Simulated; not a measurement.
# LiAsH+ (quintet): correlated methods under varied settings

Aim: run LiAsH+ (quintet) at one geometry under a spread of methods and options, and see what each costs and gives.

Method: the settings change from run to run; program: unnamed code, Gaussian basis.

32 further runs of the same task are left out: 12 for a known fault of the program, 10 that didn't finish, 10 set aside as unsound or not needed.

**1. The system**

The geometry is a PBE0/def2-TZVP stationary point (not a proven minimum) of the parent state, kept for this charge and spin. No spin-orbit coupling is included. The filled d shell of As may be among the frozen orbitals whatever the setting's name suggests; the logs give the count.

3 atoms, charge 1, spin multiplicity 5.

Atoms are counted from 1 here; the program's logs count them from 0.

Bond lengths: As1–H3 1.539 Å.

**2. CASSCF(4,5)/6-31G**

Contents of in.yaml:

```yaml
crystal:
  periodic: [false, false, false]
  atoms:
    - {symbol: As, position_ang: [0.000000, 0.000000, 0.670533]}
    - {symbol: Li, position_ang: [0.000000, 0.000000, -2.880267]}
    - {symbol: H, position_ang: [0.000000, 0.000000, 2.209733]}
basis:
  gaussian: {orbitals: 6-31G, point_charges: [{charge: -0.50, position_ang: [3.024, -0.363, -0.633]}]}
total_charge: 1
magnetization: {spin_polarized: false, initial_magnetization: 4}
correlation: {active_space: {window: {electrons: 4, orbitals: 5}}}
```

On the command line:

```bash
$ dft run in.yaml --threads 1 --pin off --events-out ev --progress --plain --max-ram 2393MiB
```

Log:

```text
Functional definition: HF
  name "HF"
  cite "Fock, Z. Phys. 61, 126 (1930) doi:10.1007/BF01340294"
  parent pbe
  exchange = exact_x
  correlation = 0
408 factors; integrals over basis functions are off by at most 3.7e-4 eV
mean field evaluation 1: about -60995.2048 eV, gradient 7.0e0 eV
mean field evaluation 2: about -60995.2491 eV, gradient 7.1e0 eV
mean field evaluation 4: about -60995.7147 eV, gradient 5.8e-1 eV
mean field evaluation 8: about -60995.7236 eV, gradient 2.4e-1 eV
mean field evaluation 16: about -60995.4508 eV, gradient 2.5e0 eV
mean field -60995.72624355 eV, -2241.5515950624 hartree, gradient 3.5e-6 eV, S^2 6.000000; 2 other end points of the search recorded, 0 dependent functions left out
reference -60995.72624355 eV, -2241.5515950624 hartree; 20, 16 occupied and 20, 24 virtual orbitals, 408 factors
state -60995.72624355 eV, -2241.5515950624 hartree
Total energy: -60995.72624355 eV, -2241.5515950624 hartree
```

Wall time 0.81 s (1 thread of Arm Neoverse V1, shared host).

From the report: 5 determinants; active occupations 1.00, 1.00, 1.00, 1.00, 0.00. With so small a space the active step adds no correlation: the energy is the mean field's.

**3. FCI/STO-3G**

Contents of in.yaml:

```yaml
crystal:
  periodic: [false, false, false]
  atoms:
    - {symbol: As, position_ang: [0.000000, 0.000000, 0.670533]}
    - {symbol: Li, position_ang: [0.000000, 0.000000, -2.880267]}
    - {symbol: H, position_ang: [0.000000, 0.000000, 2.209733]}
basis:
  gaussian: {orbitals: STO-3G}
total_charge: 1
magnetization: {spin_polarized: false, initial_magnetization: 4}
correlation: {method: fci, electrons: outside_noble_gas}
accuracy: high
```

The command is unchanged.

Log:

```text
Functional definition: HF
  name "HF"
  cite "Fock, Z. Phys. 61, 126 (1930) doi:10.1007/BF01340294"
  parent pbe
  exchange = exact_x
  correlation = 0
307 factors; integrals over basis functions are off by at most 1.5e-8 eV
mean field evaluation 1: about -60323.2772 eV, gradient 4.3e0 eV
mean field evaluation 2: about -60323.3067 eV, gradient 4.3e0 eV
mean field evaluation 4: about -60323.7760 eV, gradient 9.4e-1 eV
mean field evaluation 8: about -60323.8202 eV, gradient 3.3e-3 eV
mean field -60323.82015551 eV, -2216.8595017610 hartree, gradient 8.1e-9 eV, S^2 6.000000; 0 other end points of the search recorded, 0 dependent functions left out
mean field evaluation 16: about -60323.1975 eV, gradient 4.4e0 eV
15 core orbitals not correlated: weight in the atoms' cores, before any rotation towards them, 0.996 or more for the frozen orbitals, at most 0.001 for the correlated occupied ones
reference -60323.82015551 eV, -2216.8595017610 hartree; 5, 1 occupied and 4, 8 virtual orbitals, 307 factors
state -60324.40332439 eV, -2216.8809328221 hartree
Total energy: -60324.40332439 eV, -2216.8809328221 hartree
```

Run time: 0.27 s. Hardware: 1 thread of Arm Neoverse V1, shared host.

From the report: 320 determinants, symmetry A2.

**4. BCCD on UHF/def2-SVPD**

Contents of in.yaml:

```yaml
crystal:
  periodic: [false, false, false]
  atoms:
    - {symbol: As, position_ang: [0.000000, 0.000000, 0.670533]}
    - {symbol: Li, position_ang: [0.000000, 0.000000, -2.880267]}
    - {symbol: H, position_ang: [0.000000, 0.000000, 2.209733]}
basis:
  gaussian: {orbitals: def2-SVPD}
total_charge: 1
magnetization: {spin_polarized: true, initial_magnetization: 4}
correlation: {method: bccd, electrons: outside_noble_gas}
scf: {omitted_lower_state_checks: [cluster_reference]}
```

Same command.

Log:

```text
Functional definition: HF
  name "HF"
  cite "Fock, Z. Phys. 61, 126 (1930) doi:10.1007/BF01340294"
  parent pbe
  exchange = exact_x
  correlation = 0
these checks for a lower state are left out or cut short: cluster_reference
606 factors; integrals over basis functions are off by at most 1.1e-3 eV
mean field evaluation 1: about -60995.0813 eV, gradient 7.8e0 eV
mean field evaluation 2: about -60995.0940 eV, gradient 7.8e0 eV
mean field evaluation 4: about -60995.7175 eV, gradient 1.6e0 eV
mean field evaluation 8: about -60995.8001 eV, gradient 2.7e-1 eV
mean field evaluation 16: about -60995.8049 eV, gradient 3.4e-6 eV
mean field -60995.80489549 eV, -2241.5544854679 hartree, gradient 3.4e-6 eV, S^2 6.009980; 0 other end points of the search recorded, 0 dependent functions left out
15 core orbitals not correlated: weight in the atoms' cores, before any rotation towards them, 1.000 or more for the frozen orbitals, at most 0.000 for the correlated occupied ones
reference -60995.80489549 eV, -2241.5544854679 hartree; 5, 1 occupied and 38, 42 virtual orbitals, 606 factors
second order -1.66169983 eV of doubles, -0.00000000 eV of singles
cycle   1  -2.00902697 eV  change   -3.5e-1 eV  update   5.4e-2
cycle   2  -2.15082355 eV  change   -1.4e-1 eV  update   2.5e-2
cycle   3  -2.15263607 eV  change   -1.8e-3 eV  update   9.7e-3
cycle   4  -2.15365825 eV  change   -1.0e-3 eV  update   3.0e-3
cycle   5  -2.15244749 eV  change    1.2e-3 eV  update   1.3e-3
cycle   6  -2.15275308 eV  change   -3.1e-4 eV  update   6.2e-4
cycle   7  -2.15290403 eV  change   -1.5e-4 eV  update   2.6e-4
cycle   8  -2.15275330 eV  change    1.5e-4 eV  update   9.5e-5
cycle   9  -2.15275392 eV  change   -6.3e-7 eV  update   3.3e-5
cycle  10  -2.15275968 eV  change   -5.8e-6 eV  update   1.2e-5
cycle  11  -2.15276069 eV  change   -1.0e-6 eV  update   4.9e-6
Total energy: -60997.95765618 eV, -2241.6335979639 hartree
Checks for a lower state left out: cluster_reference
```

Run time: 1.5 s. Hardware: 1 thread of Arm Neoverse V1, shared host.

From the report: ⟨S²⟩ of the determinant 6.010 (pure quintet: 6.00); correlation -2.1528 eV; largest double amplitude 0.04.

**5. CCSD(T) on ROHF/def2-SVPD**

Changes to in.yaml since step 4:

```diff
@@ -9,4 +9,3 @@
 total_charge: 1
-magnetization: {spin_polarized: true, initial_magnetization: 4}
-correlation: {method: bccd, electrons: outside_noble_gas}
-scf: {omitted_lower_state_checks: [cluster_reference]}
+magnetization: {spin_polarized: false, initial_magnetization: 4}
+correlation: {method: ccsd_t, electrons: outside_noble_gas}
```

Same command.

Log:

```text
Functional definition: HF
  name "HF"
  cite "Fock, Z. Phys. 61, 126 (1930) doi:10.1007/BF01340294"
  parent pbe
  exchange = exact_x
  correlation = 0
606 factors; integrals over basis functions are off by at most 1.1e-3 eV
mean field evaluation 1: about -60995.0917 eV, gradient 7.4e0 eV
mean field evaluation 2: about -60995.1068 eV, gradient 7.4e0 eV
mean field evaluation 4: about -60995.6654 eV, gradient 7.8e-1 eV
mean field evaluation 8: about -60995.6781 eV, gradient 2.5e-1 eV
mean field evaluation 16: about -60995.5892 eV, gradient 2.6e0 eV
mean field evaluation 32: about -60993.5037 eV, gradient 1.5e0 eV
mean field evaluation 64: about -60992.0400 eV, gradient 7.8e0 eV
mean field -60995.67879321 eV, -2241.5498512946 hartree, gradient 1.3e-6 eV, S^2 6.000000; 1 other end points of the search recorded, 0 dependent functions left out
determinant -60995.67879321 eV, -2241.5498512946 hartree, with singles and doubles -60997.93989769 eV, -2241.6329453516 hartree
determinant -60992.86543141 eV, -2241.4464621551 hartree, with singles and doubles -60994.96432066 eV, -2241.5235949126 hartree
15 core orbitals not correlated: weight in the atoms' cores, before any rotation towards them, 1.000 or more for the frozen orbitals, at most 0.000 for the correlated occupied ones
reference -60995.67879321 eV, -2241.5498512946 hartree; 5, 1 occupied and 38, 42 virtual orbitals, 606 factors
second order -1.74401784 eV of doubles, -0.06386505 eV of singles
cycle   1  -2.25258318 eV  change   -7.4e-2 eV  update   1.4e-2
cycle   2  -2.25823943 eV  change   -5.7e-3 eV  update   4.9e-3
cycle   3  -2.25990073 eV  change   -1.7e-3 eV  update   1.8e-3
cycle   4  -2.26041184 eV  change   -5.1e-4 eV  update   7.2e-4
cycle   5  -2.26042894 eV  change   -1.7e-5 eV  update   2.2e-4
cycle   6  -2.26045491 eV  change   -2.6e-5 eV  update   8.6e-5
cycle   7  -2.26048030 eV  change   -2.5e-5 eV  update   4.4e-5
cycle   8  -2.26048449 eV  change   -4.2e-6 eV  update   1.9e-5
cycle   9  -2.26048407 eV  change    4.2e-7 eV  update   6.1e-6
perturbative correction -0.05510177 eV, -0.0020249526 hartree
Total energy: -60997.99437905 eV, -2241.6349475046 hartree
```

Run time: 2.6 s. Hardware: 1 thread of Arm Neoverse V1, shared host.

From the report: correlation -2.3156 eV; T1 0.021; largest double amplitude 0.04.

**6. MRCISD+Q(4,7)/6-31G**

Changes to in.yaml since step 5:

```diff
@@ -7,5 +7,6 @@
 basis:
-  gaussian: {orbitals: def2-SVPD}
+  gaussian: {orbitals: 6-31G}
 total_charge: 1
 magnetization: {spin_polarized: false, initial_magnetization: 4}
-correlation: {method: ccsd_t, electrons: outside_noble_gas}
+correlation: {method: fic_mrcisd_q, electrons: outside_noble_gas, active_space: {window: {electrons: 4, orbitals: 7}}}
+accuracy: high
```

The command is unchanged.

Log:

```text
Functional definition: HF
  name "HF"
  cite "Fock, Z. Phys. 61, 126 (1930) doi:10.1007/BF01340294"
  parent pbe
  exchange = exact_x
  correlation = 0
647 factors; integrals over basis functions are off by at most 4.5e-9 eV
mean field evaluation 1: about -60993.2350 eV, gradient 7.1e0 eV
mean field evaluation 2: about -60993.2962 eV, gradient 7.2e0 eV
mean field evaluation 4: about -60993.7617 eV, gradient 5.7e-1 eV
mean field evaluation 8: about -60993.7701 eV, gradient 1.9e-1 eV
mean field evaluation 16: about -60993.7709 eV, gradient 1.1e-7 eV
mean field -60993.77085521 eV, -2241.4797358660 hartree, gradient 2.8e-8 eV, S^2 6.000000; 2 other end points of the search recorded, 0 dependent functions left out
reference -60993.77085521 eV, -2241.4797358660 hartree; 20, 16 occupied and 20, 24 virtual orbitals, 647 factors
state -60993.82667470 eV, -2241.4817871946 hartree
contracted CI cycle   1: correlation 0.00000000 eV, 0.0000000000 hartree, residual 6.83e0 eV
contracted CI cycle   2: correlation -0.87965426 eV, -0.0323266980 hartree, residual 1.67e0 eV
contracted CI cycle   3: correlation -0.93809109 eV, -0.0344742116 hartree, residual 5.23e-1 eV
contracted CI cycle   4: correlation -0.94400361 eV, -0.0346914929 hartree, residual 1.74e-1 eV
contracted CI cycle   5: correlation -0.94479566 eV, -0.0347205999 hartree, residual 6.80e-2 eV
contracted CI cycle   6: correlation -0.94491815 eV, -0.0347251016 hartree, residual 2.59e-2 eV
contracted CI cycle   7: correlation -0.94493394 eV, -0.0347256820 hartree, residual 8.31e-3 eV
contracted CI cycle   8: correlation -0.94493593 eV, -0.0347257551 hartree, residual 3.00e-3 eV
contracted CI cycle   9: correlation -0.94493613 eV, -0.0347257622 hartree, residual 7.96e-4 eV
contracted CI cycle  10: correlation -0.94493614 eV, -0.0347257627 hartree, residual 2.30e-4 eV
contracted CI cycle  11: correlation -0.94493614 eV, -0.0347257628 hartree, residual 6.90e-5 eV
contracted CI cycle  12: correlation -0.94493614 eV, -0.0347257628 hartree, residual 2.11e-5 eV
contracted CI cycle  13: correlation -0.94493614 eV, -0.0347257628 hartree, residual 7.09e-6 eV
state -60993.82667470 eV, -2241.4817871946 hartree; corrected -60994.80329537 eV, -2241.5176773424 hartree
Total energy: -60994.80329537 eV, -2241.5176773424 hartree
```

Run time: 7.5 s. Hardware: 1 thread of Arm Neoverse V1, shared host.

From the report: 12 determinants; active occupations 1.00, 1.00, 1.00, 1.00, 0.00, 0.00, 0.00.

**7. CASSCF(4,8)/6-31G**

Changes to in.yaml since step 6:

```diff
@@ -10,3 +10,5 @@
 magnetization: {spin_polarized: false, initial_magnetization: 4}
-correlation: {method: fic_mrcisd_q, electrons: outside_noble_gas, active_space: {window: {electrons: 4, orbitals: 7}}}
+correlation: {active_space: {window: {electrons: 4, orbitals: 8}, states: [{multiplicity: 5, weights: [1, 0.5]}], root: 1}}
 accuracy: high
+scf: {lower_state_search: off}
+output: {forces: true}
```

Launched as before.

Log:

```text
Functional definition: HF
  name "HF"
  cite "Fock, Z. Phys. 61, 126 (1930) doi:10.1007/BF01340294"
  parent pbe
  exchange = exact_x
  correlation = 0
these checks for a lower state are left out or cut short: stability, starts, cluster_reference, orbital_swaps, neighbouring_geometries, increment
647 factors; integrals over basis functions are off by at most 4.5e-9 eV
mean field evaluation 1: about -60993.2350 eV, gradient 7.1e0 eV
mean field evaluation 2: about -60993.2962 eV, gradient 7.2e0 eV
mean field evaluation 4: about -60993.7617 eV, gradient 5.7e-1 eV
mean field evaluation 8: about -60993.7701 eV, gradient 1.9e-1 eV
mean field evaluation 16: about -60993.7709 eV, gradient 1.1e-7 eV
mean field -60993.77085521 eV, -2241.4797358660 hartree, gradient 2.8e-8 eV, S^2 6.000000; 0 other end points of the search recorded, 0 dependent functions left out
reference -60993.77085521 eV, -2241.4797358660 hartree; 20, 16 occupied and 20, 24 virtual orbitals, 647 factors
state -60993.84184503 eV, -2241.4823446939 hartree
state -60991.56276598 eV, -2241.3985900837 hartree
the calculation of the forces begins
Total energy: -60991.56276598 eV, -2241.3985900837 hartree
Atom 0 at     0.000000     0.000000     0.670533 Å, force     0.000000     0.000000    -3.349392 eV/Å
Atom 1 at     0.000000     0.000000    -2.880267 Å, force    -0.000000    -0.000000    -0.656312 eV/Å
Atom 2 at     0.000000     0.000000     2.209733 Å, force    -0.000000    -0.000000     4.005705 eV/Å
Dipole moment:    -0.000000     0.000000    -0.395506 e Å
Checks for a lower state left out: stability, starts, cluster_reference, orbital_swaps, neighbouring_geometries, increment
```

Wall time 1.9 s (1 thread of Arm Neoverse V1, shared host).

From the report: 70 determinants; active occupations (of the averaged states) 1.00, 1.00, 1.00, 0.67, 0.33, 0.00, 0.00, 0.00.

(Part 1 of 2 ends here.)
